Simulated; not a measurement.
# Bi: response to strain

Bi is deformed so: zz strain of -1 %. What stress and forces result, by LAPW, PAW and all-electron datasets made for the crystal?

Program: an electronic-structure code. Level of theory: DFT PBEsol, scalar-relativistic. These are calculated values, not measurements.

## 1. Starting point

Symmetry: P6_3/mmc, No. 194, hexagonal system. The conventional cell has a = 4.539 Å, b = 4.539 Å, c = 11.829 Å, α = 90.00°, β = 90.00°, γ = 120.00°.

As a file:

```
CELL_PARAMETERS angstrom
4.53900 0.00000 0.00000
-2.26950 3.93089 0.00000
0.00000 0.00000 11.82900
ATOMIC_POSITIONS crystal
Bi 0.33333 0.66667 0.25000
Bi 0.66667 0.33333 0.75000
```

Atoms are numbered in the order of the input: Bi1, Bi2.

## 2. The deformed structure

Space group P6_3/mmc before, P6_3/mmc after.

## 3. Full-potential LAPW

Input file input.yaml:

```yaml
crystal:
  lattice:
    - [4.5390002997, 0.0, 0.0]
    - [-2.2695001499, 3.9308895674, 0.0]
    - [0.0, 0.0, 11.71071]
  atoms:
    - { symbol: Bi, position: [0.3333333333, 0.6666666667, 0.25] }
    - { symbol: Bi, position: [0.6666666667, 0.3333333333, 0.75] }
kpoints:
  mp_grid: { grid: [9, 9, 3] }
  band_path:
    path:
      - [0.0, 0.0, 0.0]
      - [0.5, 0.0, 0.0]
      - [0.3333333333, 0.3333333333, 0.0]
      - [0.0, 0.0, 0.0]
      - [0.0, 0.0, 0.5]
      - [0.5, 0.0, 0.5]
      - [0.3333333333, 0.3333333333, 0.5]
      - [0.0, 0.0, 0.5]
      - [0.5, 0.0, 0.5]
    npoints: 5
scf:
  occupations: { method: fermi_dirac, width: 0.03 }
hamiltonian:
  xc: pbesol
  pseudopotentials: { kind: all_electron, lapw: { basis_error: 0.0005 } }
output:
  forces: true
  stress: true
  eigenvalues: true
```

The run is started by

```sh
$ dft run input.yaml --threads 1 --pin off --max-ram 3072MiB --backend cpu --events-out ev --progress --plain --runs-dir out
```

Output:

```text
LAPW: plane waves up to 4.514 Å⁻¹, error target 5.0e-4 eV per atom; small_component_spin mean_spin; Bi in spheres of 2.270 Å, 21 of its electrons in bands, Dirac shells []
Engine: dft
Pseudopotentials: kind: all_electron
Pseudopotential: Bi, LAPW, valence charge 21, Koelling and Harmon's equation, gaussian nucleus
Functional definition: PBEsol
  exchange = pbesol_x
  correlation = pbesol_c
Crystal: 2 atoms, lattice volume = 208.946 Å³
Basis set: ecut = 77.6369740669595 eV, 311 PW (Γ), exchange–correlation at level 2
Bands: 26, of which v1, the nominal top of the filled ones, is band 21 counted from 1 (20 counted from 0)
Symmetry: 24 space group operations
Space group: P63/mmc (ITA 194), of the structure as read, at distance tolerance 5.9e-5 Å
k-points: 24 of 243
Non-local potential: Bi, projectors of the file, none
Initial density: superposition of atomic densities (neutral atoms: chi_scale 0, normalization atom)
Initial wavefunctions: plane waves of lowest kinetic energy (no species holds an atomic orbital)
Functional: x = pbesol(κ = 0.804, μ = 0.12345679012345678), c = pbesol(β = 0.046)
iter 1 solved again at ethr=9.77e-5 eV; its pass at ethr=1.00e-1 eV (dr2=4.10e-2 eV) is discarded
SCF iter   1: F=—  HF=-1171097.721775 eV  |F-HF|=—  |Δ(HF+E_count)|=         —  Δρ=2.96e-3  dr2=4.15e-2  ethr=9.77e-5  ⟨swp⟩=3.3  Hψ=4088  notcnv=0
preconditioner: auto → LDOS  [metal: Δε(μ)=0.028 eV  Ē_g=6.634 eV  σ=0.030 eV  W_gap=0.22  n_scr=36 (ndim 8)  ℏωp=8.1 eV  f_vac=0.410  D(μ)=6.20/eV (n_scr^D=50)  β→1.0]
SCF iter   2: F=—  HF=-1171097.681425 eV  |F-HF|=—  |Δ(HF+E_count)|=   4.03e-2  Δρ=1.62e-3  dr2=1.54e-2  ethr=9.77e-5  ⟨swp⟩=3.0  Hψ=2180  notcnv=0
SCF iter   3: F=—  HF=-1171097.705056 eV  |F-HF|=—  |Δ(HF+E_count)|=   2.36e-2  Δρ=7.86e-4  dr2=3.04e-3  ethr=3.67e-5  ⟨swp⟩=3.0  Hψ=2212  notcnv=0
SCF iter   4: F=—  HF=-1171097.703219 eV  |F-HF|=—  |Δ(HF+E_count)|=   1.84e-3  Δρ=4.62e-4  dr2=9.98e-4  ethr=7.25e-6  ⟨swp⟩=3.0  Hψ=2096  notcnv=0
SCF iter   5: F=—  HF=-1171097.703370 eV  |F-HF|=—  |Δ(HF+E_count)|=         —  Δρ=1.27e-4  dr2=2.09e-4  ethr=2.38e-6  ⟨swp⟩=3.0  Hψ=2076  notcnv=0
the basis was enlarged: its passes take 72.3 KiB over the memory plan, 1 of 1 planned eigensolver slots
iter 6 solved again at ethr=4.76e-8 eV; its pass at ethr=4.97e-7 eV (dr2=2.00e-5 eV) is discarded
SCF iter   6: F=—  HF=-1171097.703342 eV  |F-HF|=—  |Δ(HF+E_count)|=   2.84e-5  Δρ=5.21e-5  dr2=2.00e-5  ethr=4.76e-8  ⟨swp⟩=2.0  Hψ=3382  notcnv=0
SCF iter   7: F=—  HF=-1171097.703385 eV  |F-HF|=—  |Δ(HF+E_count)|=   4.30e-5  Δρ=1.10e-5  dr2=7.42e-7  ethr=4.76e-8  ⟨swp⟩=3.0  Hψ=2080  notcnv=0
SCF iter   8: F=-1171097.703387 eV  HF=-1171097.703387 eV  |F-HF|=6.82e-8  |Δ(HF+E_count)|=   2.23e-6  Δρ=2.83e-6  dr2=3.01e-8  ethr=1.77e-9  ⟨swp⟩=3.0  Hψ=2088  notcnv=0
SCF 1 converged in 8 iterations: F = -1171097.703387 eV  dr2 = 3.01e-8
NSCF: frozen V_eff on 41 k-points
SCF converged after 8 iterations
Free energy (F): -1171097.703387 eV
Harris-Foulkes:  -1171097.703387 eV  (|F-HF|=6.82e-8)
Internal energy: -1171097.682295 eV  (E = F + TS)
E sigma→0 (E₀):  -1171097.692841 eV
Entropy (-TS):   -0.021092 eV (-10.546 meV/atom)
Fermi energy:    1.253164 eV
--- Per-component energies (eV) ---
  E_band       = -1544.474216
  E_kinetic    = 1355558.023116
  E_xc         = -21290.456312
  E_electrostatic = -2505365.249099  (all electrons and nuclei)
  E_smearing   = -0.021092  (= −TS)
  E_closure    = 0.000000  (closes the sum)
  E_atoms      = -1171094.363200  (free atoms, spherical and without spin; not in F)
  Σ components = -1171097.703387   (vs F -1171097.703387, Δ=0.00e0)
  Basis errors (estimates in eV, not in F): energy 2.1e-4 per atom: plane waves 2.1e-4 (1.1e-4 summed), levels above the bands 5.3e-77, relativity 5.3e-9, radial functions 6.5e-6, core shells 2.8e-7; eigenvalues (radial functions only) 2.8e-6; not estimated: angular momenta, meshes, grids; target (lapw.basis_error) 5.0e-4; muffin-tin radii Bi 2.270 Å
--- Forces (eV/Å), atoms counted from 1 ---
  atom   1  Bi     0.00000000    -0.00000000     0.00000000
  atom   2  Bi    -0.00000000     0.00000000     0.00000000
  max |Σ_I F_I| component: 7.23e-20 eV/Å
--- Stress (GPa, compression-positive) ---
       -5.160162      -0.000000       0.000000
       -0.000000      -5.160162       0.000000
        0.000000       0.000000      -0.426212
  P = ⅓ Tr σ = -3.5822 GPa (-35.822 kbar)
--- Band table (eV; the first three rows and the last of 24) ---
  k-point 0: bands = ["-90.2059", "-90.2059", "-90.2056", "-90.2056", "-90.2056", "-90.2056", "-21.5354", "-21.5354", "-21.5304", "-21.5304", "-21.5303", "-21.5303", "-21.5250", "-21.5250", "-21.5250", "-21.5250", "-9.0654", "-9.0538", "0.3993", "0.9321", "2.6790", "2.6790", "2.6921", "2.6921", "4.2623", "5.7885"]
  k-point 1: bands = ["-90.2059", "-90.2059", "-90.2056", "-90.2056", "-90.2056", "-90.2056", "-21.5354", "-21.5354", "-21.5304", "-21.5304", "-21.5304", "-21.5304", "-21.5250", "-21.5250", "-21.5250", "-21.5250", "-9.0625", "-9.0567", "0.5114", "0.7733", "2.6822", "2.6822", "2.6888", "2.6888", "4.6368", "5.4002"]
  k-point 2: bands = ["-90.2059", "-90.2059", "-90.2056", "-90.2056", "-90.2056", "-90.2056", "-21.5350", "-21.5350", "-21.5306", "-21.5306", "-21.5304", "-21.5304", "-21.5249", "-21.5249", "-21.5241", "-21.5241", "-9.0297", "-9.0186", "0.4781", "0.9930", "2.1011", "2.1339", "2.5818", "2.6009", "4.6286", "6.3939"]
  k-point 23: bands = ["-90.2059", "-90.2059", "-90.2056", "-90.2056", "-90.2056", "-90.2056", "-21.5321", "-21.5321", "-21.5321", "-21.5321", "-21.5312", "-21.5312", "-21.5208", "-21.5208", "-21.5208", "-21.5208", "-8.6887", "-8.6887", "0.5127", "0.5248", "0.5248", "0.5467", "1.5042", "1.5042", "6.6944", "6.8029"]
```

Wall time 4.9 s (1 thread of Intel Xeon 6975P-C (Granite Rapids), shared host); peak memory 0.31 GiB.

Result: pressure -3.58 GPa; no gap.

## 4. PAW with frozen cores

Input file input.yaml:

```yaml
crystal:
  lattice:
    - [4.5390002997, 0.0, 0.0]
    - [-2.2695001499, 3.9308895674, 0.0]
    - [0.0, 0.0, 11.71071]
  atoms:
    - { symbol: Bi, position: [0.3333333333, 0.6666666667, 0.25] }
    - { symbol: Bi, position: [0.6666666667, 0.3333333333, 0.75] }
kpoints:
  mp_grid: { grid: [9, 9, 3] }
scf:
  occupations: { method: fermi_dirac, width: 0.03 }
hamiltonian:
  xc: pbesol
  pseudopotentials: { kind: paw }
output:
  forces: true
  stress: true
  eigenvalues: true
  efg: { contact_densities: true }
```

The run is started by

```sh
$ dft run input.yaml --threads 1 --pin off --max-ram 3072MiB --backend cpu --events-out ev --progress --plain --runs-dir out
```

Output:

```text
Bi: output.efg is read without spin–orbit coupling, which moves field gradients at and beside such atoms by some per cent and up to a factor of two; PAW files take it under magnetization.noncollinear and magnetization.spin_orbit
Engine: dft
Pseudopotentials: kind: paw
Pseudopotential: Bi, paw, valence charge 15, recommended cutoff 420 eV (normal)
Functional definition: PBEsol
  exchange = pbesol_x
  correlation = pbesol_c
Crystal: 2 atoms, lattice volume = 208.946 Å³
Basis set: ecut = 420 eV, 4101 PW (Γ), exchange–correlation on 64×64×160 points (8 copies of the dense FFT grid, shifted against one another)
Bands: 19, of which v1, the nominal top of the filled ones, is band 15 counted from 1 (14 counted from 0)
Symmetry: 24 space group operations
Space group: P63/mmc (ITA 194), of the structure as read, at distance tolerance 5.9e-5 Å
k-points: 24 of 243
Non-local potential: Bi, projectors of the file, l = 0: 2, l = 1: 2, l = 2: 2, l = 3: 2
PAW form: soft (Blöchl's): semilocal exchange-correlation on the pseudo side does not see the compensation charge
PAW frozen core: Bi, regenerated for the run's functional, and the local potential with it (the file was generated under x = pbe(κ = 0.804, μ = 0.2195149727645171), c = pbe(β = 0.06672455060314922))
PAW one-centre angular grid: Bi, 590 points (default); XC on 64 Gauss nodes
Initial density: superposition of atomic densities (neutral atoms: chi_scale 0, normalization atom), corrected by the library's trained network
Initial wavefunctions: pseudopotential atomic-orbital guess
Functional: x = pbesol(κ = 0.804, μ = 0.12345679012345678), c = pbesol(β = 0.046)
SCF iter   1: F=—  HF=-24478.776419 eV  |F-HF|=—  |Δ(HF+E_count)|=         —  Δρ=1.33e-3  dr2=6.09e-3  ethr=1.77e-3  ⟨swp⟩=7.2  Hψ=2580  notcnv=0
preconditioner: auto → LDOS  [metal: Δε(μ)=0.027 eV  Ē_g=2.182 eV  σ=0.030 eV  W_gap=0.21  n_scr=36 (ndim 8)  ℏωp=6.3 eV  f_vac=0.311  D(μ)=6.52/eV (n_scr^D=50)  β→1.0]
SCF iter   2: F=—  HF=-24478.777957 eV  |F-HF|=—  |Δ(HF+E_count)|=   1.54e-3  Δρ=4.15e-4  dr2=6.44e-4  ethr=2.03e-5  ⟨swp⟩=2.9  Hψ=982  notcnv=0  defer=2
SCF iter   3: F=—  HF=-24478.778222 eV  |F-HF|=—  |Δ(HF+E_count)|=   2.65e-4  Δρ=2.64e-4  dr2=1.85e-4  ethr=2.15e-6  ⟨swp⟩=2.0  Hψ=900  notcnv=0  defer=2
SCF iter   4: F=—  HF=-24478.778238 eV  |F-HF|=—  |Δ(HF+E_count)|=   1.65e-5  Δρ=1.09e-4  dr2=5.18e-5  ethr=6.16e-7  ⟨swp⟩=2.0  Hψ=800  notcnv=0  defer=2
SCF iter   5: F=—  HF=-24478.778268 eV  |F-HF|=—  |Δ(HF+E_count)|=   2.99e-5  Δρ=2.70e-5  dr2=4.79e-6  ethr=1.73e-7  ⟨swp⟩=3.0  Hψ=900  notcnv=0  defer=2
SCF iter   6: F=—  HF=-24478.778269 eV  |F-HF|=—  |Δ(HF+E_count)|=   5.52e-7  Δρ=9.23e-6  dr2=2.90e-7  ethr=1.60e-8  ⟨swp⟩=2.0  Hψ=559  notcnv=0  defer=2
SCF iter   7: F=-24478.778269 eV  HF=-24478.778269 eV  |F-HF|=6.72e-9  |Δ(HF+E_count)|=   2.91e-8  Δρ=8.26e-7  dr2=4.98e-9  ethr=3.33e-10  ⟨swp⟩=7.8  Hψ=2266  notcnv=0
SCF 1 converged in 7 iterations: F = -24478.778269 eV  dr2 = 4.98e-9
SCF converged after 7 iterations
Free energy (F): -24478.778269 eV
Harris-Foulkes:  -24478.778269 eV  (|F-HF|=6.72e-9)
Internal energy: -24478.757160 eV  (E = F + TS)
E sigma→0 (E₀):  -24478.767714 eV
Entropy (-TS):   -0.021109 eV (-10.555 meV/atom)
Fermi energy:    0.025121 eV
--- Per-component energies (eV) ---
  E_band       = -498.737387
  E_kinetic    = 595.593347
  E_local      = -4618.943201  (includes V_loc(G=0)·N_el)
  E_nonlocal   = 1123.358078
  E_hartree    = 1626.554163
  E_xc         = -292.008110
  E_vxc        = -276.807962  (∫ρ·V_xc dr)
  E_paw        = -21019.032919  (= ΣΔE_a)
  E_vpaw       = -575.046173  (= ΣTr[D̂ρ^β])
  E_aug_tail   = -0.000929  (compensation charges beyond the density's cutoff)
  E_ewald      = -1894.457093
  E_core_change = 0.179504  (= ΣΔE_core)
  E_smearing   = -0.021109  (= −TS)
  E_closure    = 0.000000  (closes the sum)
  Σ components = -24478.778269   (vs F -24478.778269, Δ=0.00e0)
--- Forces (eV/Å), atoms counted from 1 ---
  atom   1  Bi     0.00000000    -0.00000000     0.00000000
  atom   2  Bi    -0.00000000     0.00000000     0.00000000
  max |Σ_I F_I| component: 1.81e-19 eV/Å
--- Stress (GPa, compression-positive) ---
       -5.160806       0.000000       0.000000
        0.000000      -5.160806       0.000000
        0.000000       0.000000      -0.426621
  P = ⅓ Tr σ = -3.5827 GPa (-35.827 kbar)
--- PAW observables at the nuclei: V_zz in 10²¹ V/m², potentials from the cell's mean, atoms counted from 1 ---
  atom   1  Bi V_zz =   -11.786362   η = 0.0000   by run symmetry: allowed
            electrostatic potential = -17818.409684 V   contact ρ = 17883960.213404 e/Å³
  atom   2  Bi V_zz =   -11.786362   η = 0.0000   by run symmetry: allowed
            electrostatic potential = -17818.409684 V   contact ρ = 17883960.213404 e/Å³
--- Band table (eV; the first three rows and the last of 24) ---
  k-point 0: bands = ["-22.7580", "-22.7580", "-22.7528", "-22.7528", "-22.7528", "-22.7528", "-22.7470", "-22.7470", "-22.7470", "-22.7470", "-10.2948", "-10.2832", "-0.8287", "-0.2960", "1.4511", "1.4511", "1.4642", "1.4642", "3.0342"]
  k-point 1: bands = ["-22.7580", "-22.7580", "-22.7528", "-22.7528", "-22.7528", "-22.7528", "-22.7470", "-22.7470", "-22.7470", "-22.7470", "-10.2919", "-10.2861", "-0.7166", "-0.4548", "1.4544", "1.4544", "1.4609", "1.4609", "3.4088"]
  k-point 2: bands = ["-22.7576", "-22.7575", "-22.7531", "-22.7531", "-22.7529", "-22.7528", "-22.7470", "-22.7470", "-22.7462", "-22.7462", "-10.2591", "-10.2481", "-0.7499", "-0.2351", "0.8732", "0.9060", "1.3539", "1.3730", "3.4006"]
  k-point 23: bands = ["-22.7545", "-22.7545", "-22.7545", "-22.7545", "-22.7538", "-22.7538", "-22.7429", "-22.7429", "-22.7429", "-22.7429", "-9.9182", "-9.9182", "-0.7151", "-0.7030", "-0.7030", "-0.6811", "0.2761", "0.2761", "5.4662"]
```

Run time: 4 s. Hardware: 1 thread of Intel Xeon 6975P-C (Granite Rapids), shared host; peak memory 0.53 GiB.

Read from it: pressure -3.58 GPa; no gap; Vzz Bi1 -11.79 (η = 0.00) (10²¹ V/m²).

(Continued in part 2 of 2.)
